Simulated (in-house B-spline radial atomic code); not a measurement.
# Bk⁴⁺: ionisation energy by several methods

Aim: the ionisation energy of Bk⁴⁺ by several methods, each as the difference of two self-consistent energies (Bk⁴⁺ and the next ion, [Rn] 5f6).

Program: in-house B-spline radial atomic code version 1. Level of theory: non-relativistic, several functionals, spin-polarised; spherical all-electron atom at the radial basis limit. These are calculated values, not measurements, unless marked.

### 1 The atom as given

| Quantity | Value |
| --- | --- |
| element | berkelium (Z = 97) |
| charge | +4 |
| electrons | 93 |
| configuration | [Rn] 5f7 |
| nucleus | point |

Outer shells as boxes (Hund's rule):

[Rn] 5f7
```
[Rn] core
5f [↑ ][↑ ][↑ ][↑ ][↑ ][↑ ][↑ ]
```

Where spins are not typed, each open shell is filled with up spins first.

### 2 PW91

Settings, as recorded:

```ini
Z = 97
electrons = 93.0
configuration = [Rn] 5f7
hamiltonian = nr
method = pw91,pw91
spin_polarised = True
```

Main fields of the result record, rounded:

```text
{
  "status": "converged",
  "scf [iteration, energy, orbital gradient]": [
    [1, -29070.207123, 1.29],
    [2, -29083.3676309, 0.896],
    [3, -29102.8696388, 0.21],
    [4, -29103.5110954, 0.0683],
    [5, -29103.5674677, 0.0184],
    [6, -29103.5757409, 0.00435],
    [7, -29103.5759029, 0.00182],
    [8, -29103.5760217, 0.000137],
    [9, -29103.576022, 4.22e-06],
    [10, -29103.576022, 2.99e-07]
  ],
  "energy [hartree]": {"total": -29103.576022, "kinetic": 29098.0024792, "nuclear": -68895.1029298, "coulomb": 11169.341465, "xc": -475.817036406},
  "orbitals [hartree, bohr; first row names the columns]": [
    ["name", "occ", "eps", "<r>", "<r^2>", "<1/r>", "r_max", "density_at_nucleus", "spin_orbit_zeta"],
    ["1s up", 1.0, -4122.7284, 0.015583, 0.00032435, 96.44, 0.010349, 287280.0, "-"],
    ["1s down", 1.0, -4122.7284, 0.015583, 0.00032435, 96.44, 0.010349, 287280.0, "-"],
    ["2s up", 1.0, -724.13501, 0.065089, 0.0049605, 22.921, 0.055912, 32411.0, "-"],
    ["2s down", 1.0, -724.13121, 0.065088, 0.0049604, 22.921, 0.055912, 32412.0, "-"],
    ["2p up", 3.0, -701.96282, 0.054849, 0.0036366, 22.971, 0.043239, "-", 83.842],
    ["2p down", 3.0, -701.9607, 0.054848, 0.0036365, 22.971, 0.043238, "-", 83.843],
    ["3s up", 1.0, -186.88829, 0.16139, 0.029646, 9.0685, 0.15061, 7573.8, "-"],
    ["3s down", 1.0, -186.83895, 0.16138, 0.029644, 9.0692, 0.1506, 7575.0, "-"],
    ["3p up", 3.0, -175.90893, 0.15283, 0.026969, 9.0371, 0.14094, "-", 19.145],
    ["3p down", 3.0, -175.86353, 0.15282, 0.026967, 9.0378, 0.14093, "-", 19.148],
    ["3d up", 5.0, -155.38075, 0.13212, 0.020298, 8.9946, 0.10959, "-", 3.2254],
    ["3d down", 5.0, -155.34725, 0.13211, 0.020294, 8.9955, 0.10958, "-", 3.2263],
    ["4s up", 1.0, -49.624535, 0.34112, 0.13076, 4.1512, 0.32619, 2076.1, "-"],
    ["4s down", 1.0, -49.605555, 0.34106, 0.13071, 4.1515, 0.32622, 2076.0, "-"],
    ["4p up", 3.0, -44.459501, 0.33959, 0.1305, 4.0785, 0.32234, "-", 5.0667],
    ["4p down", 3.0, -44.439214, 0.33952, 0.13043, 4.0787, 0.32237, "-", 5.0664],
    ["4d up", 5.0, -34.800504, 0.33376, 0.12775, 3.9363, 0.309, "-", 0.78402],
    ["4d down", 5.0, -34.776171, 0.33367, 0.12765, 3.9365, 0.30905, "-", 0.78387],
    ["5s up", 1.0, -12.171844, 0.69318, 0.536, 1.9615, 0.66133, 551.65, "-"],
    ["5s down", 1.0, -12.009727, 0.69141, 0.53345, 1.9685, 0.65991, 556.44, "-"],
    ["5p up", 3.0, -10.099876, 0.7187, 0.57861, 1.8742, 0.67849, "-", 1.2666],
    ["5p down", 3.0, -9.9317151, 0.71683, 0.57587, 1.8812, 0.67684, "-", 1.2783],
    ["4f up", 7.0, -21.344364, 0.3166, 0.11633, 3.7197, 0.25927, "-", 0.16918],
    ["4f down", 7.0, -21.306071, 0.31649, 0.1162, 3.72, 0.25941, "-", 0.16915],
    ["5d up", 5.0, -6.4339699, 0.78615, 0.69971, 1.6807, 0.71998, "-", 0.16597],
    ["5d down", 5.0, -6.2556117, 0.78462, 0.69775, 1.6865, 0.71769, "-", 0.16756],
    ["6s up", 1.0, -2.9044531, 1.4981, 2.4948, 0.86335, 1.3872, 112.74, "-"],
    ["6s down", 1.0, -2.8009024, 1.5222, 2.5753, 0.84582, 1.4027, 106.63, "-"],
    ["6p up", 3.0, -2.2828148, 1.645, 3.019, 0.78045, 1.4998, "-", 0.22673],
    ["6p down", 3.0, -2.1998073, 1.6769, 3.136, 0.76154, 1.5218, "-", 0.21162],
    ["5f up", 7.0, -2.1311519, 1.0319, 1.2532, 1.2593, 0.84336, "-", 0.02075]
  ],
  "sum_r [bohr^k]": {"-1": 710.2588, "1": 47.29392, "2": 48.23311},
  "density_at_nucleus [bohr^-3]": 660011.5,
  "spin_density_at_nucleus [bohr^-3]": -0.40077,
  "mass_velocity [hartree]": -7653.514,
  "darwin [hartree]": 5355.176,
  "radius_at_0.001 [bohr]": 3.332,
  "radius_enclosing [bohr]": {"0.5": 0.3208, "0.9": 1.203, "0.99": 2.265},
  "slater [hartree]": {
    "F0(6p up,6p up)": 0.54656,
    "F2(6p up,6p up)": 0.30175,
    "F0(6p up,6p down)": 0.54139,
    "F2(6p up,6p down)": 0.29919,
    "F0(6p up,5f up)": 0.63615,
    "F2(6p up,5f up)": 0.26075,
    "G2(6p up,5f up)": 0.13606,
    "G4(6p up,5f up)": 0.10659,
    "F0(6p down,6p down)": 0.53641,
    "F2(6p down,6p down)": 0.29689,
    "F0(6p down,5f up)": 0.62661,
    "F2(6p down,5f up)": 0.25367,
    "F0(5f up,5f up)": 0.87698,
    "F2(5f up,5f up)": 0.44456,
    "F4(5f up,5f up)": 0.29338,
    "F6(5f up,5f up)": 0.21656
  },
  "ionisation_energy [hartree]": 2.45546268
}
```

Wall time 0.2 s (1 thread, shared host).

The run also solves the next ion with the same method; the record keeps the difference, ionisation_energy. radius_at_0.001 is where the density falls to 0.001 electrons per bohr³.

Radial density 4πr²n(r) and radial functions P(r) = rR(r):

| r (bohr) | 4πr²n | 6p down | 5f up |
| --- | --- | --- | --- |
| 0.00147 | 13.48 | 0.0019 | 0.0000 |
| 0.00227 | 27.52 | 0.0044 | 0.0000 |
| 0.00352 | 51.97 | 0.0100 | 0.0000 |
| 0.00544 | 85.85 | 0.0218 | 0.0000 |
| 0.00842 | 117.4 | 0.0449 | 0.0001 |
| 0.0130 | 125.5 | 0.0846 | 0.0004 |
| 0.0202 | 117.5 | 0.1387 | 0.0022 |
| 0.0312 | 146.3 | 0.1722 | 0.0096 |
| 0.0483 | 182.4 | 0.1068 | 0.0381 |
| 0.0747 | 157.9 | -0.1012 | 0.1253 |
| 0.116 | 179.0 | -0.2364 | 0.3190 |
| 0.179 | 130.2 | 0.0540 | 0.5417 |
| 0.277 | 136.1 | 0.3294 | 0.4564 |
| 0.428 | 65.28 | -0.1867 | -0.2033 |
| 0.662 | 46.33 | -0.4288 | -0.9474 |
| 1.02 | 22.33 | 0.4395 | -1.0082 |
| 1.58 | 9.630 | 0.9252 | -0.5451 |
| 2.45 | 1.654 | 0.4675 | -0.1504 |
| 3.79 | 0.03389 | 0.0741 | -0.0171 |
| 5.87 | 2.689e-05 | 0.0022 | -0.0004 |

On the record's full grid the radial density has clear maxima near r = 0.013, 0.048, 0.12, 0.28 bohr.

### 3 Hartree-Fock

Settings, as recorded:

```ini
Z = 97
electrons = 93.0
configuration = [Rn] 5f7
hamiltonian = nr
method = hf
spin_polarised = True
```

Result record:

```text
{
  "status": "converged",
  "scf [iteration, energy, orbital gradient]": [
    [1, -29063.7070195, 1.38],
    [2, -29083.6527505, 0.714],
    [3, -29096.1801141, 0.211],
    [4, -29096.9927045, 0.0886],
    [5, -29097.0741249, 0.0261],
    [6, -29097.0841384, 0.00661],
    [7, -29097.0850668, 0.00169],
    [8, -29097.085106, 0.000491],
    [9, -29097.0851093, 4.52e-05],
    [10, -29097.0851094, 7.96e-06],
    [11, -29097.0851094, 7.91e-07]
  ],
  "energy [hartree]": {"total": -29097.0851094, "kinetic": 29097.0848486, "nuclear": -68893.9945914, "coulomb": 11169.2606085, "exact_exchange": -469.435975066},
  "orbitals [hartree, bohr; first row names the columns]": [
    ["name", "occ", "eps", "<r>"],
    ["1s up", 1.0, -4149.1067, 0.015583],
    ["1s down", 1.0, -4149.1069, 0.015583],
    ["2s up", 1.0, -735.63172, 0.065065],
    ["2s down", 1.0, -735.62476, 0.065064],
    ["2p up", 3.0, -712.2942, 0.054881],
    ["2p down", 3.0, -712.29036, 0.05488],
    ["3s up", 1.0, -192.74065, 0.16119],
    ["3s down", 1.0, -192.64764, 0.16118],
    ["3p up", 3.0, -181.20327, 0.15282],
    ["3p down", 3.0, -181.10579, 0.1528],
    ["3d up", 5.0, -159.91337, 0.13227],
    ["3d down", 5.0, -159.81342, 0.13223],
    ["4s up", 1.0, -52.760528, 0.33965],
    ["4s down", 1.0, -52.727324, 0.3395],
    ["4p up", 3.0, -47.272513, 0.33838],
    ["4p down", 3.0, -47.235922, 0.3382],
    ["4d up", 5.0, -37.090565, 0.3328],
    ["4d down", 5.0, -37.043942, 0.33253],
    ["5s up", 1.0, -13.633621, 0.69457],
    ["5s down", 1.0, -13.283514, 0.69095],
    ["5p up", 3.0, -11.365813, 0.72105],
    ["5p down", 3.0, -10.963556, 0.71678],
    ["4f up", 7.0, -22.917103, 0.31571],
    ["4f down", 7.0, -22.79946, 0.31618],
    ["5d up", 5.0, -7.3394387, 0.79083],
    ["5d down", 5.0, -6.7885428, 0.7859],
    ["6s up", 1.0, -3.3125272, 1.51],
    ["6s down", 1.0, -3.1538364, 1.5461],
    ["6p up", 3.0, -2.5276525, 1.6489],
    ["6p down", 3.0, -2.3975859, 1.6979],
    ["5f up", 7.0, -2.5140708, 1.0177]
  ],
  "sum_r [bohr^k]": {"-1": 710.2474, "1": 47.31434, "2": 48.34056},
  "ionisation_energy [hartree]": 2.41184324
}
```

Wall time 0.29 s (1 thread, shared host).

### 4 PBEsol

Settings, as recorded:

```ini
Z = 97
electrons = 93.0
configuration = [Rn] 5f7
hamiltonian = nr
method = pbesol
spin_polarised = True
```

Result record:

```text
{
  "status": "converged",
  "scf [iteration, energy, orbital gradient]": [
    [1, -29062.54096, 1.21],
    [2, -29075.6542752, 0.894],
    [3, -29095.1393026, 0.212],
    [4, -29095.7876916, 0.0687],
    [5, -29095.8477229, 0.0193],
    [6, -29095.8559863, 0.00451],
    [7, -29095.856155, 0.00184],
    [8, -29095.8562766, 0.000125],
    [9, -29095.8562769, 5.18e-06],
    [10, -29095.8562769, 2.87e-07]
  ],
  "energy [hartree]": {"total": -29095.8562769, "kinetic": 29089.9117315, "nuclear": -68885.917916, "coulomb": 11168.1872207, "xc": -468.037313047},
  "orbitals [hartree, bohr; first row names the columns]": [
    ["name", "occ", "eps", "<r>"],
    ["1s up", 1.0, -4121.4608, 0.015586],
    ["1s down", 1.0, -4121.4609, 0.015586],
    ["2s up", 1.0, -723.94061, 0.0651],
    ["2s down", 1.0, -723.93623, 0.065099],
    ["2p up", 3.0, -701.80035, 0.054856],
    ["2p down", 3.0, -701.79784, 0.054856],
    ["3s up", 1.0, -186.83908, 0.16142],
    ["3s down", 1.0, -186.79048, 0.16141],
    ["3p up", 3.0, -175.86956, 0.15286],
    ["3p down", 3.0, -175.82467, 0.15285],
    ["3d up", 5.0, -155.3523, 0.13214],
    ["3d down", 5.0, -155.31868, 0.13213],
    ["4s up", 1.0, -49.60159, 0.34125],
    ["4s down", 1.0, -49.580206, 0.34118],
    ["4p up", 3.0, -44.442033, 0.3397],
    ["4p down", 3.0, -44.419425, 0.33962],
    ["4d up", 5.0, -34.790912, 0.33384],
    ["4d down", 5.0, -34.764594, 0.33374],
    ["5s up", 1.0, -12.162105, 0.6932],
    ["5s down", 1.0, -12.001857, 0.69149],
    ["5p up", 3.0, -10.091736, 0.71874],
    ["5p down", 3.0, -9.9256576, 0.71691],
    ["4f up", 7.0, -21.341867, 0.31665],
    ["4f down", 7.0, -21.302555, 0.31652],
    ["5d up", 5.0, -6.4284462, 0.78627],
    ["5d down", 5.0, -6.2523017, 0.78472],
    ["6s up", 1.0, -2.9047672, 1.4975],
    ["6s down", 1.0, -2.800527, 1.5219],
    ["6p up", 3.0, -2.282724, 1.6432],
    ["6p down", 3.0, -2.1993405, 1.6755],
    ["5f up", 7.0, -2.1289313, 1.0324]
  ],
  "sum_r [bohr^k]": {"-1": 710.1641, "1": 47.29092, "2": 48.19965},
  "ionisation_energy [hartree]": 2.45321271
}
```

Wall time 0.16 s (1 thread, shared host).

### 5 AM05

Settings, as recorded:

```ini
Z = 97
electrons = 93.0
configuration = [Rn] 5f7
hamiltonian = nr
method = am05
spin_polarised = True
```

Result record:

```text
{
  "status": "converged",
  "scf [iteration, energy, orbital gradient]": [
    [1, -29057.5790985, 1.11],
    [2, -29070.6360908, 0.896],
    [3, -29090.1989881, 0.212],
    [4, -29090.846756, 0.0688],
    [5, -29090.9082371, 0.0194],
    [6, -29090.9165478, 0.00455],
    [7, -29090.9167116, 0.00186],
    [8, -29090.9168326, 0.00012],
    [9, -29090.9168328, 5.59e-06],
    [10, -29090.9168328, 3.01e-07]
  ],
  "energy [hartree]": {"total": -29090.9168328, "kinetic": 29083.7999382, "nuclear": -68879.7539361, "coulomb": 11168.1080488, "xc": -463.070883752},
  "orbitals [hartree, bohr; first row names the columns]": [
    ["name", "occ", "eps", "<r>"],
    ["1s up", 1.0, -4120.2971, 0.015589],
    ["1s down", 1.0, -4120.2971, 0.015589],
    ["2s up", 1.0, -723.79851, 0.06511],
    ["2s down", 1.0, -723.79325, 0.06511],
    ["2p up", 3.0, -701.71294, 0.054862],
    ["2p down", 3.0, -701.70981, 0.054861],
    ["3s up", 1.0, -186.80757, 0.16145],
    ["3s down", 1.0, -186.76042, 0.16145],
    ["3p up", 3.0, -175.85439, 0.15288],
    ["3p down", 3.0, -175.81056, 0.15287],
    ["3d up", 5.0, -155.35288, 0.13215],
    ["3d down", 5.0, -155.31932, 0.13213],
    ["4s up", 1.0, -49.581115, 0.34141],
    ["4s down", 1.0, -49.556036, 0.34132],
    ["4p up", 3.0, -44.429923, 0.33983],
    ["4p down", 3.0, -44.403744, 0.33973],
    ["4d up", 5.0, -34.789539, 0.33392],
    ["4d down", 5.0, -34.760167, 0.33379],
    ["5s up", 1.0, -12.154317, 0.69316],
    ["5s down", 1.0, -11.997572, 0.69154],
    ["5p up", 3.0, -10.086214, 0.71868],
    ["5p down", 3.0, -9.923959, 0.7169],
    ["4f up", 7.0, -21.348145, 0.31668],
    ["4f down", 7.0, -21.307341, 0.31652],
    ["5d up", 5.0, -6.4259055, 0.78624],
    ["5d down", 5.0, -6.2536884, 0.78461],
    ["6s up", 1.0, -2.9061749, 1.4963],
    ["6s down", 1.0, -2.8009586, 1.5218],
    ["6p up", 3.0, -2.2834798, 1.6413],
    ["6p down", 3.0, -2.1999783, 1.6749],
    ["5f up", 7.0, -2.1288582, 1.0324]
  ],
  "sum_r [bohr^k]": {"-1": 710.1006, "1": 47.28385, "2": 48.16904},
  "ionisation_energy [hartree]": 2.4532801
}
```

Run time: 0.16 s. Hardware: 1 thread, shared host.

### 6 PBE

Settings, as recorded:

```ini
Z = 97
electrons = 93.0
configuration = [Rn] 5f7
hamiltonian = nr
method = pbe,pbe
spin_polarised = True
```

Result record:

```text
{
  "status": "converged",
  "scf [iteration, energy, orbital gradient]": [
    [1, -29068.0796049, 1.29],
    [2, -29081.2511075, 0.895],
    [3, -29100.6936912, 0.209],
    [4, -29101.3384284, 0.069],
    [5, -29101.3955708, 0.0181],
    [6, -29101.4037316, 0.00442],
    [7, -29101.4039001, 0.00184],
    [8, -29101.4040207, 0.000155],
    [9, -29101.404021, 4.57e-06],
    [10, -29101.404021, 3.43e-07]
  ],
  "energy [hartree]": {"total": -29101.404021, "kinetic": 29095.9560127, "nuclear": -68892.5295348, "coulomb": 11168.7969514, "xc": -473.62745045},
  "orbitals [hartree, bohr; first row names the columns]": [
    ["name", "occ", "eps", "<r>"],
    ["1s up", 1.0, -4122.4819, 0.015583],
    ["1s down", 1.0, -4122.482, 0.015583],
    ["2s up", 1.0, -724.08556, 0.06509],
    ["2s down", 1.0, -724.08192, 0.06509],
    ["2p up", 3.0, -701.88977, 0.054852],
    ["2p down", 3.0, -701.88776, 0.054851],
    ["3s up", 1.0, -186.8732, 0.16139],
    ["3s down", 1.0, -186.82343, 0.16138],
    ["3p up", 3.0, -175.88809, 0.15284],
    ["3p down", 3.0, -175.84238, 0.15283],
    ["3d up", 5.0, -155.36178, 0.13213],
    ["3d down", 5.0, -155.32823, 0.13211],
    ["4s up", 1.0, -49.621382, 0.3411],
    ["4s down", 1.0, -49.603197, 0.34104],
    ["4p up", 3.0, -44.454191, 0.33957],
    ["4p down", 3.0, -44.434642, 0.33951],
    ["4d up", 5.0, -34.794795, 0.33375],
    ["4d down", 5.0, -34.771021, 0.33366],
    ["5s up", 1.0, -12.170027, 0.69326],
    ["5s down", 1.0, -12.007206, 0.69143],
    ["5p up", 3.0, -10.097693, 0.7188],
    ["5p down", 3.0, -9.928562, 0.71684],
    ["4f up", 7.0, -21.338657, 0.3166],
    ["4f down", 7.0, -21.300515, 0.31649],
    ["5d up", 5.0, -6.4319577, 0.78625],
    ["5d down", 5.0, -6.2519697, 0.78458],
    ["6s up", 1.0, -2.901885, 1.4981],
    ["6s down", 1.0, -2.7971281, 1.523],
    ["6p up", 3.0, -2.2801376, 1.6448],
    ["6p down", 3.0, -2.1966471, 1.6773],
    ["5f up", 7.0, -2.1292736, 1.0319]
  ],
  "sum_r [bohr^k]": {"-1": 710.2323, "1": 47.29552, "2": 48.23168},
  "ionisation_energy [hartree]": 2.45351761
}
```

It took 0.16 s on 1 thread, shared host.

### 7 OLYP

Settings, as recorded:

```ini
Z = 97
electrons = 93.0
configuration = [Rn] 5f7
hamiltonian = nr
method = optx,lyp
spin_polarised = True
```

Result record:

```text
{
  "status": "converged",
  "scf [iteration, energy, orbital gradient]": [
    [1, -29078.0618781, 1.27],
    [2, -29091.5895096, 0.905],
    [3, -29111.3825275, 0.212],
    [4, -29112.0091837, 0.0754],
    [5, -29112.0603073, 0.0169],
    [6, -29112.0679758, 0.00414],
    [7, -29112.0681027, 0.00202],
    [8, -29112.0682221, 0.000279],
    [9, -29112.0682232, 8.71e-06],
    [10, -29112.0682232, 6.47e-07]
  ],
  "energy [hartree]": {"total": -29112.0682232, "kinetic": 29107.512149, "nuclear": -68913.7018988, "coulomb": 11178.6863831, "xc": -484.564856597},
  "orbitals [hartree, bohr; first row names the columns]": [
    ["name", "occ", "eps", "<r>"],
    ["1s up", 1.0, -4122.3614, 0.015585],
    ["1s down", 1.0, -4122.3613, 0.015585],
    ["2s up", 1.0, -724.40166, 0.065089],
    ["2s down", 1.0, -724.39666, 0.065088],
    ["2p up", 3.0, -702.24759, 0.05485],
    ["2p down", 3.0, -702.24468, 0.054849],
    ["3s up", 1.0, -187.04111, 0.16138],
    ["3s down", 1.0, -186.9896, 0.16137],
    ["3p up", 3.0, -176.06918, 0.15281],
    ["3p down", 3.0, -176.02162, 0.15281],
    ["3d up", 5.0, -155.58341, 0.13208],
    ["3d down", 5.0, -155.54768, 0.13207],
    ["4s up", 1.0, -49.685971, 0.34106],
    ["4s down", 1.0, -49.662435, 0.34097],
    ["4p up", 3.0, -44.524863, 0.33949],
    ["4p down", 3.0, -44.499915, 0.33939],
    ["4d up", 5.0, -34.879562, 0.33355],
    ["4d down", 5.0, -34.850491, 0.33342],
    ["5s up", 1.0, -12.195906, 0.69281],
    ["5s down", 1.0, -12.027596, 0.69091],
    ["5p up", 3.0, -10.124135, 0.71825],
    ["5p down", 3.0, -9.9492788, 0.71612],
    ["4f up", 7.0, -21.427966, 0.31626],
    ["4f down", 7.0, -21.385203, 0.31611],
    ["5d up", 5.0, -6.4592301, 0.78537],
    ["5d down", 5.0, -6.2719143, 0.78324],
    ["6s up", 1.0, -2.9133077, 1.492],
    ["6s down", 1.0, -2.8002734, 1.5221],
    ["6p up", 3.0, -2.2871043, 1.6371],
    ["6p down", 3.0, -2.200079, 1.6757],
    ["5f up", 7.0, -2.1501798, 1.0278]
  ],
  "sum_r [bohr^k]": {"-1": 710.4505, "1": 47.20751, "2": 48.00378},
  "ionisation_energy [hartree]": 2.475987
}
```

Run time: 0.16 s. Hardware: 1 thread, shared host.

### 8 The ladder

| method | rung | total energy (hartree) | ΔSCF (eV) | −ε highest (eV) | ΔSCF less tabulated (eV) |
| --- | --- | --- | --- | --- | --- |
| PW91 | GGA | -29103.5760 | 66.817 | 57.992 (5f up) | +10.817 |
| PBEsol | GGA | -29095.8563 | 66.755 | 57.931 (5f up) | +10.755 |
| AM05 | GGA | -29090.9168 | 66.757 | 57.929 (5f up) | +10.757 |
| PBE | GGA | -29101.4040 | 66.764 | 57.940 (5f up) | +10.764 |
| OLYP | GGA | -29112.0682 | 67.375 | 58.509 (5f up) | +11.375 |
| Hartree-Fock | Hartree-Fock | -29097.0851 | 65.630 | 65.242 (6p down) | +9.630 |

**Reading.** Against the tabulated ionisation energy, 56 ± 1.9 eV (tabulated theoretical; NIST Atomic Spectra Database), the best here is Hartree-Fock (+9.630 eV) and the worst OLYP (+11.375 eV, or 20 %). All methods miss on the same side by much the same amount, which points to something that they share. These runs lack relativity altogether, which can outweigh the gaps between the methods, so the nearest may be so by luck. PBE is off by +10.764 eV. These runs leave out relativity, which matters at this nuclear charge. Open shells are averaged (over orientations, and over spins where the run is restricted), while tables refer to the lowest levels. For the semilocal functionals minus the highest level recovers only 87 % of their own ΔSCF value, a mark of self-interaction. ΔSCF removes a 5f electron, which is not the highest level in every run, so the two columns can refer to different electrons.

Members of this set that are not shown: 12 used exact exchange with fractional occupations of an open shell, which is unsound here.

What each method cost (CPU seconds, one thread, shared host; runs marked * also made radial tables):

| method | CPU time | miss (eV) |
| --- | --- | --- |
| PBEsol | 0.16 s | +10.755 |
| AM05 | 0.16 s | +10.757 |
| PBE | 0.16 s | +10.764 |
| OLYP | 0.16 s | +11.375 |
| PW91* | 0.2 s | +10.817 |
| Hartree-Fock | 0.29 s | +9.630 |
